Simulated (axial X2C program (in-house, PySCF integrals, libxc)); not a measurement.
# BrH: bond curves with and without spin–orbit coupling

What are the state, bond length, wavenumber and bond energy of BrH, and what does spin–orbit coupling change?

Method: all-electron X2C, Br dyall-cv3z, H dyall-v3z; program: an in-house X2C program for linear molecules on PySCF integrals.

All values are calculated.

**Measured values to compare with.**

Huber and Herzberg, Constants of Diatomic Molecules, 1979 reports, for the gas: bond length Re 1.41444 Å; harmonic wavenumber ωe 2648.97 cm⁻¹.

The runs below are set against these values where they give the same quantity.

### Step 1. Input

task.json reads:

```json
{"zs": [35, 1], "q": 0, "bas": ["dyall-cv3z", "dyall-v3z"], "levels": ["PBE0", "HF", "LDA"], "cc": true, "r0": 1.46, "thr": -2.0, "nmax": 90, "npts": 10, "nst": 2, "ntry": 6}
```

Keys: zs atomic numbers; q charge; bas basis sets; levels methods (HF also brings MP2); cc coupled cluster on or off; r0 starting distance in Å; thr threshold in hartree for freezing inner shells (an s shell follows its p shell); nmax most natural virtual spinors; npts points asked for on the curve; nst determinants followed; ntry starts of the search.

Run with:

```
$ python so2c.py task.json out
```

Spin-free means the one-electron spin-free X2C Hamiltonian; two-component (2c) means X2C with spin–orbit coupling and atomic mean-field two-electron Coulomb and Gaunt terms. Basis: Br dyall-cv3z contracted to [8s9p6d4f1g], H dyall-v3z contracted to [6s2p1d]; Gaussian nuclei, density fitting. Masses: Br 78.918 u, H 1.008 u.

Notation: σ, π±, δ± give the projection m of an orbital's angular momentum (0, ±1, ±2), α and β its spin, Λ and M_S the sums; ω is the projection of a spinor's total angular momentum and Ω the sum. Logs are in hartree.

The results follow Hamiltonian by Hamiltonian and level by level.

### Step 2. Which state to follow

PBE0 moves the distance from 1.460 Å to 1.420 Å and compares determinants there.

Spin-free determinants:

| ΔE (eV) | state | open shells |
| --- | --- | --- |
| 0.00 | M_S = 0, Λ = 0 | closed shell |
| 6.20 | M_S = 1, Λ = 1 | beyond closed shells: σα, π+α, π+β, π-α |
| 6.40 | M_S = 0, Λ = 1 | beyond closed shells: σβ, π+α, π+β, π-α |
| 14.69 | M_S = 1, Λ = 0 | beyond closed shells: π+α, π-α |
| 15.98 | M_S = 0, Λ = 0 | beyond closed shells: π+β, π-α |

Two-component determinants:

```
ΔE (eV)  state                              open shells
   0.00  Ω = 0                             closed shell
   6.04  Ω = 2   excess of +ω over −ω: ω = 1/2, ω = 3/2
   6.24  Ω = 1  excess of +ω over −ω: ω = -1/2, ω = 3/2
   6.55  Ω = 1        excess of +ω over −ω: 2 × ω = 1/2
  15.63  Ω = 0                             closed shell
```

### Step 3. PBE0, spin-free

State followed: M_S = 0, Λ = 0 (closed shell). The scan is laid around 1.420 Å, a first estimate of the minimum, and this SCF restarts from the orbitals of the search.

The SCF at the reference distance of 1.420 Å:

```text
spin-free X2C-1e  PBE0
basis functions 119  fitting functions 671  grid points 5070
iter        total energy     max residual
   1      -2606.656942517     9.97e-06
   2      -2606.656942518     2.82e-06
converged
one-electron -3650.13214738  Coulomb 1123.46354122  exact exchange -22.86649372  xc functional -70.16494291  nuclear repulsion 13.04310027
```

Along the bond, energies from the lowest point:

| R (Å) | E (eV) | μ (D) | HOMO (eV) | LUMO (eV) | iterations |
| --- | --- | --- | --- | --- | --- |
| 1.235 | 0.5946 | 0.79 | -8.83 | 0.46 | 13 |
| 1.292 | 0.2544 | 0.81 | -8.80 | 0.23 | 10 |
| 1.335 | 0.1032 | 0.83 | -8.77 | 0.03 | 10 |
| 1.377 | 0.0228 | 0.85 | -8.75 | -0.19 | 10 |
| 1.420 | 0.0000 | 0.87 | -8.73 | -0.44 | 2 |
| 1.470 | 0.0316 | 0.89 | -8.71 | -0.73 | 10 |
| 1.519 | 0.1124 | 0.92 | -8.69 | -1.04 | 10 |
| 1.583 | 0.2706 | 0.96 | -8.66 | -1.44 | 10 |
| 1.661 | 0.5223 | 1.01 | -8.63 | -1.93 | 10 |
| 1.775 | 0.9560 | 1.08 | -8.60 | -2.61 | 10 |

Dipoles are positive if H is the positive end.

Outer orbitals at the reference distance:

```
symmetry  occupied  ε (eV)             atomic character
      σα       yes  -22.83    74% Br s, 18% H s, 7% H p
      σα       yes  -12.50   60% Br p, 29% H s, 8% Br s
     π-α       yes   -8.73             95% Br p, 4% H p
     π+α       yes   -8.73             95% Br p, 4% H p
      σα        no   -0.44   49% H s, 19% H p, 16% Br p
      σα        no    2.31  64% H s, 20% Br d, 12% Br p
      σα        no    5.47   71% Br p, 23% Br s, 4% H p
     π-α        no    5.90                     98% Br p
```

PBE0 fields in the half plane through the axis: z from -2.4 to 3.6 Å across, distance from the axis 0.15 to 2.25 Å upwards; Br lies at z = 0 and H at z = 1.420 Å; the ELF is damped to zero where the density is low.

log10 density (e/bohr³). Ten even steps from '0' (-6.31 ) to '9' (1.44 ):
```
122333444443332221100
223344444444433322110
233444555554443332210
233455566655544433211
334455666666555443221
334556677766655543321
334566778776666544322
344566799977776544322
```

ELF. Ten even steps from '0' (0.00 ) to '9' (1.00 ):
```
000000122210000000000
000012455431000000000
000125677642100000000
000146788764211000000
000257888875444210000
000257875666788630000
000357413137999972000
000356272718999983000
```

Re = 1.418 Å, ωe = 2656 cm⁻¹, ωexe = 41 cm⁻¹, Be = 8.424 cm⁻¹, De = 3.94 eV, μ = 0.87 D.

### Step 4. HF, spin-free

The SCF at the reference distance of 1.420 Å:

```text
spin-free X2C-1e  HF
basis functions 119  fitting functions 671  grid points 5070
iter        total energy     max residual
   1      -2605.091480780     2.33e-01
   2      -2605.105157112     6.38e-03
   3      -2605.105395714     3.23e-03
   4      -2605.105418667     1.38e-03
   5      -2605.105421757     1.13e-04
   6      -2605.105421909     4.42e-05
   7      -2605.105421921     9.32e-06
   8      -2605.105421921     2.55e-06
converged
one-electron -3650.04099322  Coulomb 1123.41547435  exact exchange -91.52300332  xc functional 0.00000000  nuclear repulsion 13.04310027
```

Re = 1.404 Å, ωe = 2789 cm⁻¹, ωexe = 38.8 cm⁻¹, Be = 8.593 cm⁻¹, De = 2.79 eV, μ = 0.93 D.

### Step 5. LDA, spin-free

Output at 1.420 Å:

```text
spin-free X2C-1e  LDA
basis functions 119  fitting functions 671  grid points 5070
iter        total energy     max residual
   1      -2603.222564220     4.14e-01
   2      -2603.229646748     1.01e-02
   3      -2603.229789197     2.40e-02
   4      -2603.229973862     7.05e-04
   5      -2603.229975551     1.33e-03
   6      -2603.229978900     5.98e-05
   7      -2603.229978918     4.61e-05
   8      -2603.229978919     3.01e-06
converged
one-electron -3649.68674598  Coulomb 1122.96052994  exact exchange 0.00000000  xc functional -89.54686315  nuclear repulsion 13.04310027
```

Re = 1.429 Å, ωe = 2565 cm⁻¹, ωexe = 41.5 cm⁻¹, Be = 8.292 cm⁻¹, De = 4.56 eV, μ = 0.90 D.

### Step 6. Correlated methods, spin-free

Correlated methods: 8 electrons correlated (frozen shells, counted by type: Br 3 s, 2 p, 1 d; H none), 144 virtual spinors in MP2, 74 natural virtuals in coupled cluster.

Output of the correlated part at 1.420 Å:

```text
correlated 8  virtual 144  natural virtual 74  E(MP2) -0.179037274  MP2 remainder -0.003840003
iter   CCSD correlation   residual
   1     -0.189548642   7.17e-02
   2     -0.194009110   2.20e-02
   3     -0.194148654   4.49e-03
   4     -0.194166543   1.25e-03
   5     -0.194164890   2.21e-04
   6     -0.194164910   5.71e-05
   7     -0.194165234   1.56e-05
   8     -0.194165226   3.71e-06
(T) -0.006440099  T1 0.0087  D1 0.0116  max T2 0.088
```

T1 in the output is the amplitude norm over the root of the electron number; divide by √2 for the Lee–Taylor value.

MP2: Re = 1.410 Å, ωe = 2717 cm⁻¹, Be = 8.515 cm⁻¹, De = 3.91 eV.

CCSD: Re = 1.415 Å, ωe = 2671 cm⁻¹, ωexe = 44.8 cm⁻¹, Be = 8.465 cm⁻¹, De = 3.90 eV. T1 at Re = 0.006 (Lee–Taylor, the printed value over √2).

CCSD(T): Re = 1.417 Å, ωe = 2653 cm⁻¹, ωexe = 45.7 cm⁻¹, Be = 8.441 cm⁻¹, De = 3.95 eV. T1 at Re = 0.006 (Lee–Taylor, the printed value over √2).

### Step 7. The spin-free curves together

Energy (eV) of the followed determinant, spin-free, from each level's lowest point:

| R (Å) | PBE0 | HF | MP2 | CCSD | CCSD(T) | LDA |
| --- | --- | --- | --- | --- | --- | --- |
| 1.235 | 0.595 | 0.539 | 0.563 | n/a | n/a | 0.638 |
| 1.292 | 0.254 | 0.212 | 0.231 | 0.243 | 0.249 | 0.287 |
| 1.335 | 0.103 | 0.073 | 0.087 | 0.095 | 0.100 | 0.126 |
| 1.377 | 0.023 | 0.007 | 0.014 | 0.019 | 0.021 | 0.034 |
| 1.420 | 0.000 | 0.000 | 0.000 | 0.000 | 0.000 | 0.000 |
| 1.470 | 0.032 | 0.052 | 0.042 | 0.036 | 0.033 | 0.017 |
| 1.519 | 0.112 | 0.154 | 0.133 | 0.120 | 0.114 | 0.083 |
| 1.583 | 0.271 | 0.342 | 0.305 | 0.281 | 0.271 | 0.222 |
| 1.661 | 0.522 | 0.633 | 0.572 | n/a | n/a | 0.449 |
| 1.775 | 0.956 | 1.127 | 1.027 | n/a | n/a | 0.846 |

### Step 8. PBE0, 2c

State followed: Ω = 0 (closed shell). The scan is laid around 1.420 Å, a first estimate of the minimum, and this SCF restarts from the orbitals of the search.

Output at 1.420 Å:

```text
two-component X2C + atomic mean field  PBE0
basis functions 119  fitting functions 671  grid points 5070
iter        total energy     max residual
   1      -2605.753689495     4.06e-05
   2      -2605.753689497     1.04e-05
converged
one-electron -3647.78237407  Coulomb 1122.97207321  exact exchange -22.85717154  xc functional -70.13634557  nuclear repulsion 13.04310027  atomic mean-field constant -0.99297180
```

Along the bond, energies from the lowest point:

| R (Å) | E (eV) | μ (D) | HOMO (eV) | LUMO (eV) | iterations |
| --- | --- | --- | --- | --- | --- |
| 1.235 | 0.5990 | 0.78 | -8.66 | 0.46 | 14 |
| 1.292 | 0.2574 | 0.80 | -8.63 | 0.24 | 10 |
| 1.335 | 0.1052 | 0.82 | -8.61 | 0.03 | 10 |
| 1.377 | 0.0238 | 0.84 | -8.59 | -0.19 | 10 |
| 1.420 | 0.0000 | 0.86 | -8.57 | -0.43 | 2 |
| 1.470 | 0.0304 | 0.89 | -8.55 | -0.73 | 9 |
| 1.519 | 0.1101 | 0.91 | -8.53 | -1.04 | 10 |
| 1.583 | 0.2669 | 0.95 | -8.50 | -1.44 | 10 |
| 1.661 | 0.5168 | 1.00 | -8.47 | -1.92 | 10 |
| 1.775 | 0.9476 | 1.07 | -8.44 | -2.60 | 10 |

Dipoles are positive if H is the positive end.

Outer spinors at the reference distance:

```
  ω  occupied  ε (eV)             atomic character    λ mixture
1/2       yes  -22.83    74% Br s, 18% H s, 7% H p       100% σ
1/2       yes  -12.51   61% Br p, 29% H s, 8% Br s       100% σ
1/2       yes   -8.89             95% Br p, 4% H p       100% π
3/2       yes   -8.57             95% Br p, 4% H p       100% π
1/2        no   -0.43   48% H s, 19% H p, 16% Br p       100% σ
1/2        no    2.31  64% H s, 20% Br d, 12% Br p       100% σ
1/2        no    5.45   72% Br p, 22% Br s, 4% H p  96% σ, 4% π
1/2        no    5.85                     97% Br p  96% π, 4% σ
```

PBE0 fields in the half plane through the axis: z from -2.4 to 3.6 Å across, distance from the axis 0.15 to 2.25 Å upwards; Br lies at z = 0 and H at z = 1.420 Å; the ELF is damped to zero where the density is low.

log10 density (e/bohr³). Ten even steps from '0' (-6.30 ) to '9' (1.44 ):
```
122333444443332221100
223344444444433322110
233444555554443332210
233455566655544433211
334455666666555443221
334556677766655543321
334566778776666544322
344566799977776544322
```

ELF. Ten even steps from '0' (0.00 ) to '9' (1.00 ):
```
000000122210000000000
000012455431000000000
000125677642100000000
000146788764211000000
000257888875444210000
000257875666788630000
000357413137999972000
000356272718999983000
```

Re = 1.419 Å, ωe = 2650 cm⁻¹, ωexe = 41.1 cm⁻¹, Be = 8.413 cm⁻¹, De = 3.84 eV, μ = 0.86 D.

### Step 9. HF, 2c

Output at 1.420 Å:

```text
two-component X2C + atomic mean field  HF
basis functions 119  fitting functions 671  grid points 5070
iter        total energy     max residual
   1      -2604.188858534     2.40e-01
   2      -2604.202529484     6.35e-03
   3      -2604.202768622     3.33e-03
   4      -2604.202791573     1.39e-03
   5      -2604.202794685     1.13e-04
   6      -2604.202794841     4.51e-05
   7      -2604.202794853     9.62e-06
   8      -2604.202794853     2.46e-06
converged
one-electron -3647.68996148  Coulomb 1122.92272566  exact exchange -91.48568751  xc functional 0.00000000  nuclear repulsion 13.04310027  atomic mean-field constant -0.99297180
```

Re = 1.405 Å, ωe = 2784 cm⁻¹, ωexe = 38.9 cm⁻¹, Be = 8.583 cm⁻¹, De = 2.63 eV, μ = 0.92 D.

### Step 10. LDA, 2c

Output at 1.420 Å:

```text
two-component X2C + atomic mean field  LDA
basis functions 119  fitting functions 671  grid points 5070
iter        total energy     max residual
   1      -2602.320031936     4.14e-01
   2      -2602.327116212     1.01e-02
   3      -2602.327257950     2.40e-02
   4      -2602.327443226     7.03e-04
   5      -2602.327444914     1.32e-03
   6      -2602.327448257     5.94e-05
   7      -2602.327448277     4.63e-05
   8      -2602.327448278     2.96e-06
converged
one-electron -3647.33615625  Coulomb 1122.46820491  exact exchange 0.00000000  xc functional -89.50962541  nuclear repulsion 13.04310027  atomic mean-field constant -0.99297180
```

Re = 1.430 Å, ωe = 2559 cm⁻¹, ωexe = 41.6 cm⁻¹, Be = 8.281 cm⁻¹, De = 4.40 eV, μ = 0.89 D.

### Step 11. MP2 and beyond, 2c

Correlated methods: 8 electrons correlated (frozen shells, counted by type: Br 3 s, 2 p, 1 d; H none), 144 virtual spinors in MP2, 74 natural virtuals in coupled cluster.

Output of the correlated part at 1.420 Å:

```text
correlated 8  virtual 144  natural virtual 74  E(MP2) -0.178968835  MP2 remainder -0.003837858
iter   CCSD correlation   residual
   1     -0.189489117   7.17e-02
   2     -0.193951671   2.20e-02
   3     -0.194091033   4.50e-03
   4     -0.194108969   1.25e-03
   5     -0.194107291   2.22e-04
   6     -0.194107313   5.73e-05
   7     -0.194107636   1.56e-05
   8     -0.194107627   3.70e-06
(T) -0.006434927  T1 0.0087  D1 0.0116  max T2 0.088
```

MP2: Re = 1.411 Å, ωe = 2713 cm⁻¹, Be = 8.506 cm⁻¹, De = 3.77 eV.

CCSD: Re = 1.415 Å, ωe = 2665 cm⁻¹, ωexe = 44.9 cm⁻¹, Be = 8.455 cm⁻¹, De = 3.76 eV. T1 at Re = 0.006 (Lee–Taylor, the printed value over √2).

CCSD(T): Re = 1.417 Å, ωe = 2648 cm⁻¹, ωexe = 45.8 cm⁻¹, Be = 8.431 cm⁻¹, De = 3.81 eV. T1 at Re = 0.006 (Lee–Taylor, the printed value over √2).

### Step 12. The 2c curves together

Energy (eV) of the followed determinant, 2c, from each level's lowest point:

| R (Å) | PBE0 | HF | MP2 | CCSD | CCSD(T) | LDA |
| --- | --- | --- | --- | --- | --- | --- |
| 1.235 | 0.599 | 0.543 | 0.567 | n/a | n/a | 0.642 |
| 1.292 | 0.257 | 0.215 | 0.234 | 0.246 | 0.252 | 0.290 |
| 1.335 | 0.105 | 0.075 | 0.089 | 0.097 | 0.101 | 0.128 |
| 1.377 | 0.024 | 0.008 | 0.015 | 0.020 | 0.022 | 0.035 |
| 1.420 | 0.000 | 0.000 | 0.000 | 0.000 | 0.000 | 0.000 |
| 1.470 | 0.030 | 0.050 | 0.041 | 0.035 | 0.032 | 0.016 |
| 1.519 | 0.110 | 0.152 | 0.131 | 0.118 | 0.112 | 0.081 |
| 1.583 | 0.267 | 0.338 | 0.301 | 0.277 | 0.268 | 0.218 |
| 1.661 | 0.517 | 0.627 | 0.567 | n/a | n/a | 0.443 |
| 1.775 | 0.948 | 1.119 | 1.020 | n/a | n/a | 0.837 |

Time for the job: 28 s (1 thread of INTEL XEON PLATINUM 8581C at 2.30GHz (Emerald Rapids), shared host); peak memory 0.37 GiB.

### Step 13. Results

Lowest determinant that the search found at its distance, spin-free: M_S = 0, Λ = 0 (closed shell).

Lowest determinant that the search found at its distance, 2c: Ω = 0 (closed shell).

| Hamiltonian | level | Re (Å) | ωe (cm⁻¹) | De (eV) | μ (D) |
| --- | --- | --- | --- | --- | --- |
| spin-free | PBE0 | 1.418 | 2656 | 3.94 | 0.87 |
| spin-free | HF | 1.404 | 2789 | 2.79 | 0.93 |
| spin-free | MP2 | 1.410 | 2717 | 3.91 | n/a |
| spin-free | CCSD | 1.415 | 2671 | 3.90 | n/a |
| spin-free | CCSD(T) | 1.417 | 2653 | 3.95 | n/a |
| spin-free | LDA | 1.429 | 2565 | 4.56 | 0.90 |
| 2c | PBE0 | 1.419 | 2650 | 3.84 | 0.86 |
| 2c | HF | 1.405 | 2784 | 2.63 | 0.92 |
| 2c | MP2 | 1.411 | 2713 | 3.77 | n/a |
| 2c | CCSD | 1.415 | 2665 | 3.76 | n/a |
| 2c | CCSD(T) | 1.417 | 2648 | 3.81 | n/a |
| 2c | LDA | 1.430 | 2559 | 4.40 | 0.89 |

Dipoles are positive if H is the positive end.

Measured (Huber and Herzberg, Constants of Diatomic Molecules, 1979): Re = 1.414435 Å, ωe = 2648.975 cm⁻¹.

Differences from the measured constants (2c results):

| level | Re (mÅ) | ωe (%) |
| --- | --- | --- |
| PBE0 | +5 | +0.1 |
| HF | -10 | +5.1 |
| MP2 | -3 | +2.4 |
| CCSD | +1 | +0.6 |
| CCSD(T) | +3 | 0.0 |
| LDA | +16 | -3.4 |

Time per point (s) on 1 thread of INTEL XEON PLATINUM 8581C at 2.30GHz (Emerald Rapids), shared host (2c runs; CCSD comes with the CCSD(T) run); the times are rough: PBE0 0.18, HF 0.064, MP2 0.089, CCSD(T) 0.91, LDA 0.096.

The cheapest levels within 10 mÅ and 2.5 % of the measured constants: MP2 (0.089 s). The dearest run takes 0.91 s.

In words: Judged by the measured constants: best bond length CCSD (+1 mÅ), worst LDA (+16 mÅ); best wavenumber CCSD(T) (0.0 %), worst HF (+5.1 %). Hartree–Fock falls on the short and stiff side, its usual fault. At CCSD(T), going from spin-free to two-component changes Re by +1 mÅ, ωe by -0.2 %; the spin-free picture holds up (part of it comes from the scalar share of the two-electron terms). De moves by -0.14 eV; both De rest on single-determinant atoms, which can miss part of an open shell's spin–orbit lowering.

De refers to Br + H, each in the lowest determinant found, which need not be this curve's own limit. The state is a single determinant with fixed occupations, the lowest that a limited PBE0 search found. Closed shells are restricted here (equal orbitals for both partners), which fails at long range if the bond breaks into open shells. Dissociation energies refer to the lowest single-determinant-based atoms at the same level and basis. CCSD and (T) use frozen natural virtuals with an MP2 correction for the truncation.
